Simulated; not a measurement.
# Migration of Mn in ZnS, part 2 of 3

Aim: the barrier when Mn trades places with a neighbouring Zn vacancy in ZnS, in a supercell of 18 host sites. The ends are relaxed and joined by a climbing-image nudged elastic band.

DFT PBE, scalar-relativistic, plane waves, PAW. Earlier steps stand in the parts before.

## Step 5: The output, continued: Mn after trading places with the vacancy, charge +0, atoms relaxed

The log, continued:

```text
spin=Collinear: Resta preconditioning applied to the charge; magnetization (m = ρ↑ − ρ↓) channel mixes plain (no charge-response kernel on spin).
SCF iter   2: F=—  HF=-35261.924226 eV  |F-HF|=—  |Δ(HF+E_count)|=   1.56e-4  Δρ=1.35e-4 (↑1.35e-4 ↓1.35e-4)  dr2=1.16e-4  dr2_m=1.40e-5  M=3.000 μB ∫|m|=3.621 μB  β_m=0.51  ethr=3.97e-7  ⟨swp⟩=2.0  Hψ=3040  notcnv=0  defer=193
SCF iter   3: F=—  HF=-35261.924284 eV  |F-HF|=—  |Δ(HF+E_count)|=   5.80e-5  Δρ=9.11e-5 (↑9.11e-5 ↓8.57e-5)  dr2=2.97e-5  dr2_m=1.62e-5  M=3.000 μB ∫|m|=3.619 μB  β_m=0.66  ethr=7.60e-8  ⟨swp⟩=2.0  Hψ=2800  notcnv=0  defer=193
SCF iter   4: F=—  HF=-35261.924329 eV  |F-HF|=—  |Δ(HF+E_count)|=   4.53e-5  Δρ=4.46e-5 (↑1.77e-5 ↓4.46e-5)  dr2=2.05e-5  dr2_m=1.53e-6  M=3.000 μB ∫|m|=3.617 μB  β_m=0.83  ethr=1.94e-8  ⟨swp⟩=2.0  Hψ=2634  notcnv=0  defer=193
SCF iter   5: F=—  HF=-35261.924345 eV  |F-HF|=—  |Δ(HF+E_count)|=   1.62e-5  Δρ=2.82e-5 (↑2.52e-5 ↓2.82e-5)  dr2=6.01e-6  dr2_m=8.45e-7  M=3.000 μB ∫|m|=3.616 μB  β_m=0.80  ethr=1.34e-8  ⟨swp⟩=2.0  Hψ=2740  notcnv=0  defer=193
SCF iter   6: F=—  HF=-35261.924343 eV  |F-HF|=—  |Δ(HF+E_count)|=   2.32e-6  Δρ=2.83e-5 (↑2.83e-5 ↓1.28e-5)  dr2=2.57e-6  dr2_m=5.74e-7  M=3.000 μB ∫|m|=3.615 μB  β_m=0.71  ethr=3.93e-9  ⟨swp⟩=2.0  Hψ=2748  notcnv=0  defer=193
SCF iter   7: F=—  HF=-35261.924342 eV  |F-HF|=—  |Δ(HF+E_count)|=   5.45e-7  Δρ=1.17e-5 (↑1.17e-5 ↓3.61e-6)  dr2=6.50e-7  dr2_m=6.76e-8  M=3.000 μB ∫|m|=3.616 μB  β_m=0.81  ethr=1.68e-9  ⟨swp⟩=2.0  Hψ=2709  notcnv=0  defer=193
SCF iter   8: F=—  HF=-35261.924343 eV  |F-HF|=—  |Δ(HF+E_count)|=   5.27e-7  Δρ=3.94e-6 (↑3.94e-6 ↓1.43e-6)  dr2=9.78e-8  dr2_m=7.04e-9  M=3.000 μB ∫|m|=3.616 μB  β_m=0.90  ethr=4.25e-10  ⟨swp⟩=2.0  Hψ=2748  notcnv=0  defer=193
SCF iter   9: F=—  HF=-35261.924343 eV  |F-HF|=—  |Δ(HF+E_count)|=   8.25e-8  Δρ=8.17e-7 (↑8.17e-7 ↓6.37e-7)  dr2=6.40e-9  dr2_m=1.44e-10  M=3.000 μB ∫|m|=3.616 μB  β_m=0.85  ethr=6.39e-11  ⟨swp⟩=2.0  Hψ=2748  notcnv=0  defer=193
SCF iter  10: F=-35261.924343 eV  HF=-35261.924343 eV  |F-HF|=3.84e-8  |Δ(HF+E_count)|=   7.65e-9  Δρ=1.47e-6 (↑1.34e-6 ↓1.47e-6)  dr2=3.89e-8  dr2_m=1.85e-10  M=3.000 μB ∫|m|=3.616 μB  ethr=4.18e-12  ⟨swp⟩=10.8  Hψ=10267  notcnv=0
SCF 6 converged in 10 iterations: F = -35261.924343 eV  dr2 = 3.89e-8
relax step   6: F+E_penalty+E_count = -35261.92434278 eV  Δ(F+E_penalty+E_count) = -8.249e-4 eV  max|allowed force component| = 1.387e-2 eV/Å  Δτ_max = 0.0087 Å  (10 SCF iters, accepted)
SCF converged after 10 iterations
Magnetization: 3.0000 μB (78.0000 up, 75.0000 down)
Absolute magnetization: 3.6185 μB (∫|ρ↑−ρ↓|, with the PAW one-centre terms)
Spin contamination: 0.2530 ħ² per cell (⟨S²⟩ above its minimum at these occupations)
Per-site moments (μB) at R_I (Å): [(2.676822226931768, 0.8999440787565931), (0.013157544785128683, 0.9585784282809628), (0.00582434404738049, 0.9695315948774867), (0.0056970362548228095, 0.9698447274032623), (0.006328664396196484, 0.9684136857814467), (0.0026635066257927127, 0.9452483460748283), (0.0021418698221042295, 0.9435651279627731), (0.0020450192068392644, 0.944435709711193), (-0.009389745432179865, 0.9435651279627731), (0.0027370552506115267, 0.9585784282809628), (0.02161704510231616, 0.9576776261977066), (-0.0054007712019993655, 0.9684136857814467), (-0.004471670376155273, 0.9693871469018355), (-0.008463357604635372, 0.9695315948774867), (-0.04618412950513055, 0.8999440787565931), (-0.04877542733654674, 0.9000639118229353), (-0.03714901202751838, 0.9034575386732099)]
Free energy (F): -35261.924343 eV
Harris-Foulkes:  -35261.924343 eV  (|F-HF|=3.84e-8)
Internal energy: -35261.923427 eV  (E = F + TS)
E sigma→0 (E₀):  -35261.923885 eV
Entropy (-TS):   -0.000916 eV (-0.054 meV/atom)
Fermi energy:    5.269744 eV
--- Per-component energies (eV) ---
  E_band       = -455.258094
  E_kinetic    = 2174.802274
  E_local      = -18353.250988  (includes V_loc(G=0)·N_el)
  E_nonlocal   = 4799.610547
  E_hartree    = 7669.314401
  E_xc         = -1942.541131
  E_vxc        = -1288.786668  (∫ρ·V_xc dr)
  E_paw        = -19501.205707  (= ΣΔE_a)
  E_vpaw       = -3126.268286  (= ΣTr[D̂ρ^β])
  E_aug_tail   = -0.002482  (compensation charges beyond the density's cutoff)
  E_ewald      = -10108.650340
  E_smearing   = -0.000916  (= −TS)
  E_closure    = 0.000000  (closes the sum)
  Σ components = -35261.924343   (vs F -35261.924343, Δ=0.00e0)
--- Forces (eV/Å), atoms counted from 1 ---
  atom   1  Mn     0.01307044    -0.00029581     0.00880528
  atom   2  Zn    -0.00540530    -0.00243201     0.00213287
  atom   3  Zn     0.00178486     0.00255794     0.00913558
  atom   4  Zn     0.00072777    -0.00085402    -0.00373412
  atom   5  Zn     0.00328465     0.00026676    -0.00053558
  atom   6  Zn    -0.00018625     0.00296652     0.00476703
  atom   7  Zn    -0.00144658    -0.00607906     0.00434221
  atom   8  Zn     0.00375108    -0.00130317     0.00132342
  atom   9  S      0.00576433     0.00320432    -0.00572532
  atom  10  S     -0.00839233     0.00619516    -0.00125934
  atom  11  S     -0.00722861    -0.00127761     0.00094984
  atom  12  S     -0.00668929     0.00348027    -0.00796220
  atom  13  S     -0.00965730     0.00358965    -0.00751754
  atom  14  S      0.01299979    -0.00923215    -0.00865774
  atom  15  S     -0.01079277    -0.01022122    -0.00067543
  atom  16  S     -0.00094623    -0.00443648     0.00224963
  atom  17  S      0.00935173     0.01387222     0.00233655
  max |Σ_I F_I| component: 2.49e-5 eV/Å
--- Band table (eV; the first three rows and the last of 16) ---
  k-point 0 ↑: bands = ["-75.8669", "-44.6329", "-44.6138", "-44.5576", "-7.9666", "-7.3810", "-7.2881", "-6.9764", "-6.9719", "-6.9118", "-6.8457", "-6.8357", "-6.3740", "-1.3563", "-1.3550", "-1.3251", "-1.2780", "-1.2680", "-1.2616", "-1.2476", "-1.2285", "-1.1914", "-1.1811", "-1.1328", "-1.1115", "-1.0957", "-1.0684", "-1.0358", "-1.0146", "-1.0069", "-0.9897", "-0.9794", "-0.9604", "-0.9502", "-0.9388", "-0.9294", "-0.9145", "-0.9072", "-0.8689", "-0.8552", "-0.7630", "-0.7612", "-0.7316", "-0.7304", "-0.6002", "-0.5901", "-0.5613", "-0.4545", "0.2524", "0.3223", "0.3614", "0.5546", "0.6083", "0.6609", "1.3635", "1.5651", "1.6464", "1.7014", "1.8270", "1.9296", "1.9614", "2.2327", "2.3135", "2.4090", "2.8938", "3.1806", "3.3459", "3.3920", "3.5069", "3.6719", "4.0409", "4.0703", "4.3876", "4.3943", "4.4722", "4.8193", "4.8298", "5.5706", "5.9894", "6.0047", "7.3438", "8.2998", "9.2705", "9.6435", "9.8246", "9.9606", "10.1358", "10.2186", "10.4483", "11.0668", "11.3352", "11.5246", "11.5859", "11.7740", "11.7969"]
[... 3 lines left out ...]
--- Relaxed structure (6 steps of the walk, 6 accepted, 0 SCFs on fresh bases) ---
  F+E_penalty+E_count = -35261.92434278 eV   max|allowed force component| = 1.387e-2 eV/Å
  atoms:
    - { symbol: Mn, position: [1.000963298548871, 0.0003116474801705667, 0.9995726786581011] }
    - { symbol: Zn, position: [0.3306823996437575, 0.33338115616638603, 1.0099850917297069] }
    - { symbol: Zn, position: [0.4387690415298514, 0.6707099435823425, 0.6661707321055407] }
    - { symbol: Zn, position: [0.11273613503473195, 0.32930937058074794, 0.6651857374929854] }
    - { symbol: Zn, position: [0.7796204822808719, 1.002655423208688, 0.6689419686781206] }
    - { symbol: Zn, position: [0.2381416183982405, 0.663777468453238, 0.3316261620270522] }
    - { symbol: Zn, position: [0.8745898781893491, 0.35053342633938633, 0.33136081119985183] }
    - { symbol: Zn, position: [0.5563701278965685, 0.9844349754061545, 0.33131346040338716] }
    - { symbol: S, position: [0.5856049218255984, 0.6668026722275966, 0.23985875780545582] }
    - { symbol: S, position: [0.24842410739416423, 0.33218090670224004, 0.2559093162873764] }
    - { symbol: S, position: [0.9189963970699959, -0.0009282244967185231, 0.24526603429361746] }
    - { symbol: S, position: [0.13453338042927118, 0.666776118066171, 0.584467547345972] }
    - { symbol: S, position: [0.8017622541805983, 0.3374329432097152, 0.5845313749159253] }
    - { symbol: S, position: [0.47712733630173976, 0.9982734129484777, 0.5845548980898281] }
    - { symbol: S, position: [0.3217319958751078, 0.6830314456446511, 0.9173566505592209] }
    - { symbol: S, position: [0.05356634740130495, 0.2923585030494851, 0.9155706323899954] }
    - { symbol: S, position: [0.7097015172999788, 0.02229214473126858, 0.9183644280178631] }
--- Löwdin populations: 17 sites ---
  site symbol       q [e]    m [muB]
     0     Mn     14.1304     2.9888
     1     Zn     10.7197     0.0134
     2     Zn     10.7194     0.0066
     3     Zn     10.7193     0.0066
     4     Zn     10.7173     0.0065
     5     Zn     10.7305     0.0028
     6     Zn     10.7318     0.0025
     7     Zn     10.7310     0.0027
     8      S      7.0258    -0.0156
     9      S      7.0715     0.0052
    10      S      6.9141     0.0694
    11      S      7.0569    -0.0085
    12      S      7.0576    -0.0073
    13      S      7.0539    -0.0133
    14      S      6.6843    -0.0587
    15      S      6.6914    -0.0591
    16      S      6.7036    -0.0377
  spilling = 0.010075 (of n_electrons = 153.000000)
```

Wall time 2.2 min (4 threads of Intel Xeon at 2.70GHz, shared host); peak memory 1.4 GiB.

The steps of the relaxation:

```tsv
step	energy from step 1 (eV/cell)	largest force component (eV/Å)
1	0.0000	0.9744
2	-0.2614	0.6161
3	-0.3701	0.5675
4	-0.4106	0.1645
5	-0.4240	0.0560
6	-0.4248	0.0139
```

Step 1 is the start.

Largest move: S16, 0.24 Å.

Total moment 3.00 μB. The largest moments inside atomic spheres (μB): Mn1 (2.68).

For the maps the cell is shifted so that the defect's site lies at its middle.

Density in a lattice plane of the grid's cell (edges 6.66 and 9.71 Å, at 0.500 of the third edge), which holds Mn and Zn and S.

Ten even steps from ' ' (0.01 e/Å³) to '@' (30.94 e/Å³):
```
                                
                                
==@@..                          
  --                            
                                
                                
                                
                                
              ::--..            
              ::%%--            
                ....            
                                
                                
                                
                                
        **==                    
        --==                    
                                
                                
                                
```
Columns run along the first of these edges and rows up along the second, over one cell in 16 and 20 even steps from the bottom left corner. Atoms in the plane (fractional): Mn at (0.50, 0.51), Zn at (0.28, 0.18), Zn at (0.06, 0.84), S at (0.42, 0.76), S at (0.98, 0.09), S at (0.21, 0.43).

ELF in the same plane.

Ten even steps from '0' (0.00) to '9' (0.89):
```
3331000000000022
0011245420000011
0002688884100011
0002795698300011
1212792078500001
1111598798510000
0000158887410000
0011111221100000
2688622785100000
5999973798211000
4992396265211000
2795378311111000
0489997411110000
0134554200000000
3211111100000133
8620001100002688
7951001110004896
0993111110003881
5895111100001687
9984000000000269
```
Columns run along the first of these edges and rows up along the second, over one cell in 16 and 20 even steps from the bottom left corner. Atoms in the plane (fractional): Mn at (0.50, 0.51), Zn at (0.28, 0.18), Zn at (0.06, 0.84), S at (0.42, 0.76), S at (0.98, 0.09), S at (0.21, 0.43).

Both are smooth fields of the valence electrons: close to the nuclei they are not physical.

Spin density (up less down) in a lattice plane of the grid's cell (edges 6.66 and 9.71 Å, at 0.500 of the third edge), which holds Mn and Zn and S.

Ten even steps from '0' (-0.05 e/Å³) to '9' (5.54 e/Å³):
```
0000000000000000
0000000000000000
0000000000000000
0000000000000000
0000000000000000
0000000000000000
0000000000000000
0000000000000000
0000000341000000
0000000294000000
0000000011000000
0000000000000000
0000000000000000
0000000000000000
0000000000000000
0000000000000000
0000000000000000
0000000000000000
0000000000000000
0000000000000000
```
Columns run along the first of these edges and rows up along the second, over one cell in 16 and 20 even steps from the bottom left corner. Atoms in the plane (fractional): Mn at (0.50, 0.51), Zn at (0.28, 0.18), Zn at (0.06, 0.84), S at (0.42, 0.76), S at (0.98, 0.09), S at (0.21, 0.43).

The highest ELF values outside the cores: 0.93 beside S, off the lines to its neighbours, 0.9 Å from S; 0.90 on the S–Zn line, 0.8 Å from S; 0.88 in the shell around S, 0.8 Å from S.

## Step 6: A further run, with the input changed

input.yaml reads:

```yaml
crystal:
  lattice:
    - [0.0, -6.6618213655, 0.0]
    - [5.769306538, -3.3309106827, 0.0]
    - [0.0, -2.2206071218, 9.4492875734]
  atoms:
    - { symbol: Mn, position: [1.0009632985, 0.0003116475, 0.9995726787], spin: 2.94 }
    - { symbol: Zn, position: [0.3306823996, 0.3333811562, 1.0099850917] }
    - { symbol: Zn, position: [0.4387690415, 0.6707099436, 0.6661707321] }
    - { symbol: Zn, position: [0.112736135, 0.3293093706, 0.6651857375] }
    - { symbol: Zn, position: [0.7796204823, 1.0026554232, 0.6689419687] }
    - { symbol: Zn, position: [0.2381416184, 0.6637774685, 0.331626162] }
    - { symbol: Zn, position: [0.8745898782, 0.3505334263, 0.3313608112] }
    - { symbol: Zn, position: [0.5563701279, 0.9844349754, 0.3313134604] }
    - { symbol: S, position: [0.5856049218, 0.6668026722, 0.2398587578] }
    - { symbol: S, position: [0.2484241074, 0.3321809067, 0.2559093163] }
    - { symbol: S, position: [0.9189963971, -0.0009282245, 0.2452660343] }
    - { symbol: S, position: [0.1345333804, 0.6667761181, 0.5844675473] }
    - { symbol: S, position: [0.8017622542, 0.3374329432, 0.5845313749] }
    - { symbol: S, position: [0.4771273363, 0.9982734129, 0.5845548981] }
    - { symbol: S, position: [0.3217319959, 0.6830314456, 0.9173566506] }
    - { symbol: S, position: [0.0535663474, 0.292358503, 0.9155706324] }
    - { symbol: S, position: [0.7097015173, 0.0222921447, 0.918364428] }
basis:
  ecutwfc: 420
  xc_grid: 2
kpoints:
  mp_grid: { grid: [2, 2, 2], shift: [0.0, 0.0, 0.0] }
hamiltonian:
  xc: pbe
scf:
  occupations: { method: methfessel_paxton, width: 0.2 }
  eigensolver: { kind: davidson }
output:
  forces: true
  eigenvalues: true
magnetization:
  spin_polarized: true
total_charge: 1
```

The run is started by

```sh
dft run input.yaml --threads 4 --pin off --max-ram 10240MiB --backend cpu --events-out ev --progress --plain --runs-dir out
```

Log, cut to the lines that bear on the results:

```text
Warning: RAYON_NUM_THREADS=4 ignored (pool sized by the plan → 4); use --threads N
[...]
Pseudopotentials: kind: paw
Pseudopotential: Mn, paw, valence charge 15, recommended cutoff 420 eV (normal), Mn.paw
Pseudopotential: Zn, paw, valence charge 12, recommended cutoff 420 eV (normal), Zn.paw
Pseudopotential: S, paw, valence charge 6, recommended cutoff 420 eV (normal), S.paw
Functional definition: PBE
[...]
Crystal: 17 atoms, lattice volume = 363.175 Å³
[...]
  atom   1  Mn    -0.01641949     0.04849313     0.02025670
  atom   2  Zn     0.00550219     0.01382969     0.22419097
  atom   3  Zn     0.01862942    -0.04171943    -0.22808812
  atom   4  Zn     0.01659348     0.03725380    -0.25354719
  atom   5  Zn    -0.03953780     0.00622576    -0.24048628
  atom   6  Zn    -0.14587362    -0.06997111     0.07631803
  atom   7  Zn     0.10557596    -0.07728043     0.06780373
  atom   8  Zn     0.02291820     0.15197314     0.08069991
[...]
--- Band table (eV; the first three rows and the last of 16) ---
[...]
```

Run time: 46 s. Hardware: 4 threads of Intel Xeon at 2.70GHz, shared host; peak memory 1.4 GiB.

## Step 7: Checking the result

The run converged and reported no error, with warnings (stability check not made). Convergence says nothing about whether the input makes sense.

The suspect setting: total_charge is 1. The typed charge changes the electron count, so this is no longer the system that was meant.

To undo it: delete total_charge (the default then holds).

```tsv
run	ending	energy change	gap (eV)	abs. moment (μB)	force (eV/Å)	cycles	time
step 4	converged	-	0.00	3.62	0.02	-	2.2 min
altered	converged	not comparable	0.00	3.29	0.70	26	46 s
```

Total energies don't compare across a change of charge; the absolute moment goes from 3.62 to 3.29 μB and the largest force goes from 0.02 to 0.70 eV/Å. The smearing changed too.

(Part 2 of 3 ends here.)
